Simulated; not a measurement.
# MnMoN3: a trial structure relaxed, part 2 of 4

The task: take a trial cell of MnMoN3 to zero force and stress.

DFT PBE, scalar-relativistic, plane waves, PAW. Earlier steps stand in the parts before.

## (3) A loose first relaxation

The input, input.yaml:

```yaml
crystal:
  lattice:
    - [3.71402264, 0.0, 0.0]
    - [0.0, 3.71402264, 0.0]
    - [0.0, 0.0, 3.71402264]
  atoms:
    - { symbol: Mn, position: [0.5, 0.5, 0.5], spin: -4.0 }
    - { symbol: Mo, position: [0.0, 0.0, 0.0], spin: -1.0 }
    - { symbol: "N", position: [0.0, 0.5, 0.5] }
    - { symbol: "N", position: [0.5, 0.5, 0.0] }
    - { symbol: "N", position: [0.5, 0.0, 0.5] }
basis:
  ecutwfc: 420
kpoints:
  mp_grid: { grid: [6, 6, 6] }
hamiltonian:
  xc: pbe
scf:
  occupations: { method: gaussian, width: 0.1 }
  lower_state_search: "off"
output:
  forces: true
  stress: true
  eigenvalues: true
  populations: true
magnetization:
  spin_polarized: true
relax:
  adjacent_minimum: "off"
  f_tol: 0.04
  max_steps: 70
  cell: { stress_tol: 0.4 }
```

Run with:

```sh
dft run input.yaml --threads 1 --pin off --max-ram 2560MiB --backend cpu --events-out ev --progress --plain --runs-dir out
```

Output:

```text
Warning: RAYON_NUM_THREADS=1 ignored (pool sized by the plan → 1); use --threads N
Engine: dft, aarch64-unknown-linux-gnu
Pseudopotentials: kind: paw
Pseudopotential: Mn, paw, valence charge 15, recommended cutoff 420 eV (normal), Mn.paw
Pseudopotential: Mo, paw, valence charge 14, recommended cutoff 420 eV (normal), Mo.paw
Pseudopotential: N, paw, valence charge 5, recommended cutoff 420 eV (normal), N.paw
Functional definition: PBE
  parameter kappa = 0.804
  parameter beta = 0.06672455060314922
  exchange = pbe_x(kappa = kappa, mu = beta*pi^2/3)
  correlation = pbe_c(beta = beta)
Crystal: 5 atoms, lattice volume = 51.231 Å³
Basis set: ecut = 420 eV, 1021 PW (Γ), exchange–correlation on 50×50×50 points (8 copies of the dense FFT grid, shifted against one another)
Bands: 30, of which v1, the nominal top of the filled ones, is band 22 counted from 1 (21 counted from 0)
Symmetry: 48 space group operations
Space group: Pm-3m (ITA 221), of the structure as read, at distance tolerance 3.7e-5 Å
Magnetic group: BNS 221.92 (UNI 1594), of the structure as read, at distance tolerance 3.7e-5 Å
k-points: 20 of 216
Non-local potential: Mn, projectors of the file, l = 0: 3, l = 1: 2, l = 2: 3, l = 3: 1
Non-local potential: Mo, projectors of the file, l = 0: 3, l = 1: 2, l = 2: 2, l = 3: 1
Non-local potential: N, projectors of the file, l = 0: 2, l = 1: 2, l = 2: 1
PAW form: soft (Blöchl's): semilocal exchange-correlation on the pseudo side does not see the compensation charge
PAW one-centre angular grid: Mn, 590 points (default); XC on 64 Gauss nodes
PAW one-centre angular grid: Mo, 590 points (default); XC on 64 Gauss nodes
PAW one-centre angular grid: N, 110 points (default); XC on 64 Gauss nodes
Initial density: superposition of atomic densities (chi_scale 0.1, normalization cell, long waves kept (reshape's long-wave potential 0.00 eV rms))
Starting moments: Σ|m| = 5 μB on 2 of 5 sites
Initial wavefunctions: pseudopotential atomic-orbital guess
Functional: x = pbe(κ = 0.804, μ = 0.2195149727645171), c = pbe(β = 0.06672455060314922)
SCF iter   1: F=—  HF=-10014.566699 eV  |F-HF|=—  |Δ(HF+E_count)|=         —  Δρ=2.04e-1 (↑2.04e-1 ↓1.37e-1)  dr2=9.51e1  dr2_m=3.21e0  M=-2.694 μB ∫|m|=2.839 μB  β_m=0.30  ethr=3.10e-3  ⟨swp⟩=5.1  Hψ=4092  notcnv=0
preconditioner: auto → Kerker (q_TF=auto, 2.660 Å⁻¹)  [metal: Δε(μ)=0.047 eV  Ē_g=9.591 eV  σ=0.100 eV  W_gap=0.26  n_scr=18 (ndim 8)  ℏωp=27.5 eV  f_vac=0.000  D(μ)=1.01/eV (n_scr^D=6)]
spin=Collinear: Kerker preconditioning applied to the charge; magnetization (m = ρ↑ − ρ↓) channel mixes plain (no charge-response kernel on spin).
SCF iter   2: F=—  HF=-10003.037392 eV  |F-HF|=—  |Δ(HF+E_count)|=    1.15e1  Δρ=1.00e-1 (↑5.74e-2 ↓1.00e-1)  dr2=1.01e1  dr2_m=1.46e0  M=-3.005 μB ∫|m|=3.250 μB  β_m=0.30  ethr=3.10e-3  ⟨swp⟩=3.2  Hψ=2968  notcnv=0  defer=53
SCF iter   3: F=—  HF=-10002.207093 eV  |F-HF|=—  |Δ(HF+E_count)|=   8.30e-1  Δρ=6.57e-2 (↑5.48e-2 ↓6.57e-2)  dr2=1.69e0  dr2_m=1.12e0  M=-2.569 μB ∫|m|=3.132 μB  β_m=0.30  ethr=3.10e-3  ⟨swp⟩=5.6  Hψ=7854  notcnv=0  defer=6
automatic band count: the SCF goes on with 35 bands, as 30 were too few: the levels above may hold too much charge
SCF iter   4: F=—  HF=-10002.194478 eV  |F-HF|=—  |Δ(HF+E_count)|=   1.26e-2  Δρ=4.51e-2 (↑3.38e-2 ↓4.51e-2)  dr2=8.30e-1  dr2_m=5.46e-1  M=-2.703 μB ∫|m|=3.171 μB  β_m=0.30  ethr=3.10e-3  ⟨swp⟩=2.0  Hψ=2011  notcnv=0  defer=158
SCF iter   5: F=—  HF=-10002.204342 eV  |F-HF|=—  |Δ(HF+E_count)|=   9.86e-3  Δρ=4.14e-2 (↑2.50e-2 ↓4.14e-2)  dr2=1.27e0  dr2_m=4.03e-1  M=-2.510 μB ∫|m|=3.273 μB  β_m=0.30  ethr=1.89e-3  ⟨swp⟩=2.2  Hψ=2375  notcnv=0  defer=174
SCF iter   6: F=—  HF=-10002.210244 eV  |F-HF|=—  |Δ(HF+E_count)|=   5.90e-3  Δρ=2.44e-2 (↑2.44e-2 ↓1.36e-2)  dr2=5.13e-1  dr2_m=1.26e-1  M=-2.714 μB ∫|m|=3.282 μB  β_m=0.30  ethr=1.89e-3  ⟨swp⟩=2.0  Hψ=2027  notcnv=0  defer=176
SCF iter   7: F=—  HF=-10002.249477 eV  |F-HF|=—  |Δ(HF+E_count)|=   3.92e-2  Δρ=3.54e-2 (↑1.22e-2 ↓3.54e-2)  dr2=9.36e-1  dr2_m=2.12e-1  M=-2.518 μB ∫|m|=3.365 μB  β_m=0.30  ethr=1.17e-3  ⟨swp⟩=2.0  Hψ=1540  notcnv=0  defer=176
SCF iter   8: F=—  HF=-10002.274213 eV  |F-HF|=—  |Δ(HF+E_count)|=   2.47e-2  Δρ=2.45e-2 (↑2.45e-2 ↓9.40e-3)  dr2=9.00e-1  dr2_m=4.41e-2  M=-2.695 μB ∫|m|=3.324 μB  β_m=0.30  ethr=1.17e-3  ⟨swp⟩=2.0  Hψ=1891  notcnv=0  defer=177
SCF iter   9: F=—  HF=-10002.243931 eV  |F-HF|=—  |Δ(HF+E_count)|=   3.03e-2  Δρ=1.43e-2 (↑1.43e-2 ↓7.61e-3)  dr2=9.10e-2  dr2_m=5.14e-2  M=-2.697 μB ∫|m|=3.408 μB  β_m=0.30  ethr=1.17e-3  ⟨swp⟩=2.0  Hψ=1548  notcnv=0  defer=176
SCF iter  10: F=—  HF=-10002.249657 eV  |F-HF|=—  |Δ(HF+E_count)|=   5.73e-3  Δρ=1.08e-2 (↑1.08e-2 ↓9.88e-3)  dr2=2.05e-3  dr2_m=4.96e-2  M=-2.684 μB ∫|m|=3.486 μB  β_m=0.30  ethr=2.07e-4  ⟨swp⟩=1.6  Hψ=1429  notcnv=0  defer=177
SCF iter  11: F=—  HF=-10002.259953 eV  |F-HF|=—  |Δ(HF+E_count)|=   1.03e-2  Δρ=9.25e-3 (↑9.25e-3 ↓9.14e-3)  dr2=1.32e-4  dr2_m=3.96e-2  M=-2.718 μB ∫|m|=3.555 μB  β_m=0.30  ethr=4.65e-6  ⟨swp⟩=2.3  Hψ=1869  notcnv=0  defer=177
SCF iter  12: F=—  HF=-10002.269249 eV  |F-HF|=—  |Δ(HF+E_count)|=   9.30e-3  Δρ=8.78e-3 (↑8.15e-3 ↓8.78e-3)  dr2=3.84e-4  dr2_m=3.36e-2  M=-2.748 μB ∫|m|=3.623 μB  β_m=0.30  ethr=3.01e-7  ⟨swp⟩=2.1  Hψ=2119  notcnv=0  defer=177
SCF iter  13: F=—  HF=-10002.277661 eV  |F-HF|=—  |Δ(HF+E_count)|=   8.41e-3  Δρ=8.15e-3 (↑7.51e-3 ↓8.15e-3)  dr2=4.60e-4  dr2_m=2.87e-2  M=-2.776 μB ∫|m|=3.689 μB  β_m=0.30  ethr=3.01e-7  ⟨swp⟩=2.0  Hψ=2130  notcnv=0  defer=175
SCF iter  14: F=—  HF=-10002.285581 eV  |F-HF|=—  |Δ(HF+E_count)|=   7.92e-3  Δρ=8.80e-3 (↑6.31e-3 ↓8.80e-3)  dr2=5.49e-3  dr2_m=2.63e-2  M=-2.799 μB ∫|m|=3.754 μB  β_m=0.30  ethr=3.01e-7  ⟨swp⟩=2.0  Hψ=2114  notcnv=0  defer=175
Mixer restart at iter 14: flushing history
spin-set hold released at iteration 14 (site moments contracting): the magnetisation degrees of freedom join the quasi-Newton model from the next iteration; the mixer history was flushed
SCF iter  15: F=—  HF=-10002.292516 eV  |F-HF|=—  |Δ(HF+E_count)|=   6.93e-3  Δρ=7.46e-3 (↑7.46e-3 ↓5.64e-3)  dr2=3.97e-3  dr2_m=1.97e-2  M=-2.828 μB ∫|m|=3.806 μB  β_m=0.65  ethr=3.01e-7  ⟨swp⟩=2.2  Hψ=2331  notcnv=0  defer=175
SCF iter  16: F=—  HF=-10002.307054 eV  |F-HF|=—  |Δ(HF+E_count)|=   1.45e-2  Δρ=9.78e-3 (↑3.85e-3 ↓9.78e-3)  dr2=3.68e-2  dr2_m=1.89e-2  M=-2.858 μB ∫|m|=3.930 μB  β_m=0.15  ethr=3.01e-7  ⟨swp⟩=2.7  Hψ=2610  notcnv=0  defer=173
SCF iter  17: F=—  HF=-10002.314730 eV  |F-HF|=—  |Δ(HF+E_count)|=   7.68e-3  Δρ=4.98e-3 (↑4.98e-3 ↓4.78e-3)  dr2=1.70e-3  dr2_m=1.08e-2  M=-2.886 μB ∫|m|=4.023 μB  β_m=0.23  ethr=3.01e-7  ⟨swp⟩=2.6  Hψ=2620  notcnv=0  defer=174
SCF iter  18: F=—  HF=-10002.330234 eV  |F-HF|=—  |Δ(HF+E_count)|=   1.55e-2  Δρ=3.08e-3 (↑2.56e-3 ↓3.08e-3)  dr2=4.56e-4  dr2_m=3.67e-3  M=-2.951 μB ∫|m|=4.250 μB  β_m=0.75  ethr=3.01e-7  ⟨swp⟩=3.2  Hψ=2612  notcnv=0  defer=173
SCF iter  19: F=—  HF=-10002.337239 eV  |F-HF|=—  |Δ(HF+E_count)|=   7.00e-3  Δρ=1.39e-3 (↑1.39e-3 ↓7.63e-4)  dr2=3.79e-4  dr2_m=5.19e-4  M=-2.984 μB ∫|m|=4.459 μB  β_m=0.88  ethr=3.01e-7  ⟨swp⟩=3.0  Hψ=2555  notcnv=0  defer=172
SCF iter  20: F=—  HF=-10002.338427 eV  |F-HF|=—  |Δ(HF+E_count)|=   1.19e-3  Δρ=5.09e-4 (↑5.09e-4 ↓4.21e-4)  dr2=4.13e-4  dr2_m=6.02e-5  M=-2.992 μB ∫|m|=4.602 μB  β_m=0.94  ethr=3.01e-7  ⟨swp⟩=2.9  Hψ=2328  notcnv=0  defer=172
SCF iter  21: F=—  HF=-10002.338451 eV  |F-HF|=—  |Δ(HF+E_count)|=   2.43e-5  Δρ=2.96e-4 (↑2.96e-4 ↓1.57e-4)  dr2=5.98e-5  dr2_m=1.30e-5  M=-2.993 μB ∫|m|=4.590 μB  β_m=0.97  ethr=3.01e-7  ⟨swp⟩=2.0  Hψ=1799  notcnv=0  defer=172
SCF iter  22: F=—  HF=-10002.337544 eV  |F-HF|=—  |Δ(HF+E_count)|=   9.07e-4  Δρ=1.18e-4 (↑1.18e-4 ↓6.68e-5)  dr2=7.71e-6  dr2_m=2.74e-6  M=-2.995 μB ∫|m|=4.601 μB  β_m=0.98  ethr=1.36e-7  ⟨swp⟩=2.3  Hψ=1747  notcnv=0  defer=176
SCF iter  23: F=—  HF=-10002.337546 eV  |F-HF|=—  |Δ(HF+E_count)|=   1.76e-6  Δρ=3.10e-5 (↑3.10e-5 ↓2.53e-5)  dr2=1.63e-6  dr2_m=6.53e-8  M=-2.998 μB ∫|m|=4.605 μB  β_m=0.93  ethr=1.75e-8  ⟨swp⟩=1.9  Hψ=1546  notcnv=0  defer=176
SCF iter  24: F=—  HF=-10002.337546 eV  |F-HF|=—  |Δ(HF+E_count)|=   9.99e-8  Δρ=1.47e-5 (↑1.47e-5 ↓1.25e-5)  dr2=2.12e-7  dr2_m=2.91e-8  M=-2.998 μB ∫|m|=4.605 μB  β_m=0.97  ethr=3.71e-9  ⟨swp⟩=1.3  Hψ=1233  notcnv=0  defer=176
iter 25 did not close the SCF: its close was put off until two iterations running show no level that it waits for move by more than its bar (scf_convergence_deferred on its scf_iter line)
SCF iter  25: F=-10002.337546 eV  HF=-10002.337546 eV  |F-HF|=3.05e-8  |Δ(HF+E_count)|=   2.72e-8  Δρ=6.44e-6 (↑6.15e-6 ↓6.44e-6)  dr2=4.53e-8  dr2_m=5.18e-9  M=-2.998 μB ∫|m|=4.606 μB  β_m=0.98  ethr=2.27e-10  ⟨swp⟩=8.8  Hψ=5146  notcnv=0
iter 26 did not close the SCF: its close was put off until two iterations running show no level that it waits for move by more than its bar (scf_convergence_deferred on its scf_iter line)
SCF iter  26: F=-10002.337546 eV  HF=-10002.337546 eV  |F-HF|=1.95e-9  |Δ(HF+E_count)|=   4.56e-9  Δρ=9.41e-7 (↑9.29e-7 ↓9.41e-7)  dr2=2.07e-9  dr2_m=2.48e-11  M=-2.998 μB ∫|m|=4.606 μB  β_m=0.92  ethr=1.03e-10  ⟨swp⟩=2.0  Hψ=3691  notcnv=0
SCF iter  27: F=-10002.337546 eV  HF=-10002.337546 eV  |F-HF|=4.37e-10  |Δ(HF+E_count)|=  4.73e-11  Δρ=4.95e-7 (↑4.32e-7 ↓4.95e-7)  dr2=4.42e-10  dr2_m=2.28e-12  M=-2.998 μB ∫|m|=4.606 μB  ethr=4.69e-12  ⟨swp⟩=1.0  Hψ=2778  notcnv=0
SCF 1 converged in 27 iterations: F = -10002.337546 eV  dr2 = 4.42e-10
relax step   1: F+E_penalty+E_count = -10002.33754567 eV  Δ(F+E_penalty+E_count) = +0.000e0 eV  max|allowed force component| = 7.431e-29 eV/Å  Δτ_max = 0.0000 Å  P = -10.041 GPa  Ω = 51.231 Å³  (27 SCF iters, dr2 threshold 1.00e-7 eV, accepted)
[... 22 lines left out ...]
relax step   2: F+E_penalty+E_count = -10002.41601448 eV  Δ(F+E_penalty+E_count) = -7.847e-2 eV  max|allowed force component| = 6.690e-29 eV/Å  Δτ_max = 0.0000 Å  P = -4.114 GPa  Ω = 49.619 Å³  energy of the carried Pulay correction = +5.487e-3 eV  (11 SCF iters, dr2 threshold 5.00e-7 eV, accepted)
[... 15 lines left out ...]
relax step   3: F+E_penalty+E_count = -10002.43035401 eV  Δ(F+E_penalty+E_count) = -1.434e-2 eV  max|allowed force component| = 1.336e-28 eV/Å  Δτ_max = 0.0000 Å  P = +1.031 GPa  Ω = 48.559 Å³  energy of the carried Pulay correction = +9.194e-3 eV  (9 SCF iters, dr2 threshold 5.00e-7 eV, accepted)
[... 12 lines left out ...]
relax step   4: F+E_penalty+E_count = -10002.43031008 eV  Δ(F+E_penalty+E_count) = +4.393e-5 eV  max|allowed force component| = 8.204e-30 eV/Å  Δτ_max = 0.0000 Å  P = +0.031 GPa  Ω = 48.754 Å³  energy of the carried Pulay correction = +8.508e-3 eV  (7 SCF iters, dr2 threshold 5.00e-7 eV, accepted)
[... 11 lines left out ...]
relax step   5: F+E_penalty+E_count = -10002.42352093 eV  Δ(F+E_penalty+E_count) = +6.789e-3 eV  max|allowed force component| = 8.336e-30 eV/Å  Δτ_max = 0.0000 Å  P = -0.207 GPa  Ω = 48.754 Å³  stress off target by 2.07e-1 GPa  SCF on the basis re-selected at this cell (its energy is not comparable with the rows above)  (6 SCF iters)
basis re-selected at this cell: Δ(F+E_penalty+E_count) = +6.789e-3 eV, ΔP = -0.238 GPa vs the last step (what re-selecting the basis moved, of the pressure what is left beyond the Pulay correction that the steps carried, after the strain that the cell walked since its last selection, with what the two solves' SCF thresholds leave and, on support functions, any second-order correction that the steps lacked; it is no measure of the basis error at this ecutwfc). This SCF's stress stands 2.07e-1 GPa from its target on what of the cell is left free (relax.cell.stress_tol is 4.00e-1 GPa) and its largest allowed force component is 8.34e-30 eV/Å (relax.f_tol is 4.00e-2 eV/Å): within both
SCF converged after 6 iterations
Magnetization: -2.7493 μB (20.6254 up, 23.3746 down)
Absolute magnetization: 4.0167 μB (∫|ρ↑−ρ↓|, with the PAW one-centre terms)
Spin contamination: 0.2250 ħ² per cell (⟨S²⟩ above its minimum at these occupations)
Per-site moments (μB) at R_I (Å): [(-1.3130821011423615, 0.7534657217000278), (-1.5044138422953588, 1.065561442411411), (0.17863545638843917, 0.7534657217000278), (0.17863545638843875, 0.7534657217000278), (0.17863545638843875, 0.7534657217000278)]
Free energy (F): -10002.423521 eV
Harris-Foulkes:  -10002.423521 eV  (|F-HF|=1.01e-9)
Internal energy: -10002.409581 eV  (E = F + TS)
E sigma→0 (E₀):  -10002.416551 eV
Entropy (-TS):   -0.013940 eV (-2.788 meV/atom)
Fermi energy:    15.532240 eV
--- Per-component energies (eV) ---
  E_band       = -283.164187
  E_kinetic    = 1128.145417
  E_local      = -3398.352977  (includes V_loc(G=0)·N_el)
  E_nonlocal   = 515.472312
  E_hartree    = 1277.984749
  E_xc         = -475.676582
  E_vxc        = -601.440231  (∫ρ·V_xc dr)
  E_paw        = -4873.134626  (= ΣΔE_a)
  E_vpaw       = -482.955899  (= ΣTr[D̂ρ^β])
  E_aug_tail   = 0.000304  (compensation charges beyond the density's cutoff)
  E_ewald      = -4176.848178
  E_smearing   = -0.013940  (= −TS)
  E_closure    = 0.000000  (closes the sum)
  Σ components = -10002.423521   (vs F -10002.423521, Δ=0.00e0)
--- Forces (eV/Å), atoms counted from 1 ---
  atom   1  Mn    -0.00000000     0.00000000     0.00000000
  atom   2  Mo     0.00000000     0.00000000    -0.00000000
  atom   3  N      0.00000000     0.00000000    -0.00000000
  atom   4  N      0.00000000     0.00000000     0.00000000
  atom   5  N      0.00000000     0.00000000     0.00000000
  max |Σ_I F_I| component: 7.89e-30 eV/Å
--- Stress (GPa, compression-positive) ---
       -0.207182      -0.000000      -0.000000
       -0.000000      -0.207182       0.000000
       -0.000000       0.000000      -0.207182
  P = ⅓ Tr σ = -0.2072 GPa (-2.072 kbar)
--- Band table (eV; the first three rows and the last of 40) ---
  k-point 0 ↑: bands = ["-64.0241", "-45.8925", "-32.8363", "-32.8363", "-32.8363", "-19.8108", "-19.8108", "-19.8108", "-1.7829", "1.2893", "1.2893", "10.2024", "10.2024", "10.2024", "13.6904", "13.6904", "13.6904", "14.0398", "14.0398", "14.0398", "14.7296", "14.7296", "15.1767", "15.1767", "15.1767", "16.4040", "16.4040", "16.4040", "17.3150", "17.3150", "19.8253", "30.5121", "30.5121", "30.9864", "32.1146"]
[... 3 lines left out ...]
--- Relaxed structure (4 steps of the walk, 4 accepted, 1 SCFs on fresh bases) ---
  F+E_penalty+E_count = -10002.42352093 eV   max|allowed force component| = 8.336e-30 eV/Å   (the final SCF, on the basis selected at the relaxed cell)
  cell:  # Å, volume = 48.7538 Å³
    - [3.653167135515286, -1.3642003772742917e-34, 2.407412430484045e-34]
    - [-1.3642003772742917e-34, 3.653167135515286, 8.024708101613482e-35]
    - [2.407412430484045e-34, 8.024708101613482e-35, 3.653167135515286]
  atoms:
    - { symbol: Mn, position: [0.5, 0.5, 0.5] }
    - { symbol: Mo, position: [-1.2531777939593007e-35, 1.393620133003827e-35, -1.4044233898514612e-36] }
    - { symbol: N, position: [1.771734122578786e-35, 0.5, 0.5] }
    - { symbol: N, position: [0.5, 0.5, -3.240977053513934e-37] }
    - { symbol: N, position: [0.5, -1.1451452255706396e-35, 0.5] }
--- Löwdin populations: 5 sites ---
  site symbol       q [e]    m [muB]
     0     Mn     14.0937    -1.5084
     1     Mo     12.9901    -1.9105
     2      N      5.5911     0.2289
     3      N      5.5911     0.2289
     4      N      5.5911     0.2289
  spilling = 0.003249 (of n_electrons = 44.000000)
```

It took 30 s on 1 thread of Arm Neoverse V1, shared host; peak memory 0.36 GiB.

Relaxation path:

| step | energy from step 1 (eV/cell) | largest force component (eV/Å) | pressure (GPa) | volume (Å³) |
| --- | --- | --- | --- | --- |
| 1 | 0.0000 | 0.0000 | -10.04 | 51.23 |
| 2 | -0.0785 | 0.0000 | -4.11 | 49.62 |
| 3 | -0.0928 | 0.0000 | 1.03 | 48.56 |
| 4 | -0.0928 | 0.0000 | 0.03 | 48.75 |
| 5 | -0.0860 | 0.0000 | -0.21 | 48.75 |

Step 1 is the start. Step 5 repeats the geometry before it on a plane-wave basis chosen anew for that cell, so its energy need not be comparable with the rows above.

|  | before | after | change |
| --- | --- | --- | --- |
| a (Å) | 3.714 | 3.653 | -1.6 % |
| b (Å) | 3.714 | 3.653 | -1.6 % |
| c (Å) | 3.714 | 3.653 | -1.6 % |
| volume (Å³/atom) | 10.25 | 9.75 | -4.8 % |
| shortest distance (Å) | 1.857 | 1.827 | -1.6 % |
| space group (0.01 Å) | Pm-3m | Pm-3m | same |

The run keeps the 48 symmetry operations of the start, so it could not have lowered the symmetry.

Site by site:

| atom | moment in the atom's sphere (μB) | Löwdin electrons |
| --- | --- | --- |
| Mn1 | -1.31 | 14.09 |
| Mo2 | -1.50 | 12.99 |
| N3 | 0.18 | 5.59 |
| N4 | 0.18 | 5.59 |
| N5 | 0.18 | 5.59 |

(Part 2 of 4 ends here.)
